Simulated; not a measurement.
Si2Ru: the effect of functional

Si2Ru:

```
Ru Si
1.0
     0.00000    2.82222    2.82222
     2.82222    0.00000    2.82222
     2.82222    2.82222    0.00000
Ru Si
1 2
Direct
  0.00000 0.00000 0.00000
  0.75000 0.75000 0.75000
  0.25000 0.25000 0.25000
```

The cell comes from a database or a generator and needn't be the stable form of this composition.

The cell isn't the ideal one: volume scaled by 0.98.

Alike in all runs:

* Program: an electronic-structure code
* Task: single point
* Potentials or basis: built-in PAW
* k mesh: 8 × 8 × 8
* Occupations: fermi-dirac, width 0.05 eV
* Spin: no spin polarisation

One run gave: pressure -4.7 GPa. Which functional did it use?
A. LDA
B. r2SCAN
C. PBEsol

A.

```csv
functional,cutoff,pressure (GPa)
LDA,420 eV (not typed: the program's choice for these potentials),-4.7
PBEsol,420 eV (not typed: the program's choice for these potentials),-1.6
r2SCAN,500 eV (not typed: the program's choice for these potentials),-0.6
```

Caveats: the PAW data sets come from PBE, with cores solved anew for the run's functional, which leaves a small shift of forces and pressure.

Wall time of the runs with 3 atoms in the input: LDA single point, 1.3 s; PBEsol single point, 1.8 s; r2SCAN single point, 3 s. They ran on one thread of Intel Xeon at 2.3 GHz. Each time covers all that its run computed. The hosts were shared, and the program was a development build.
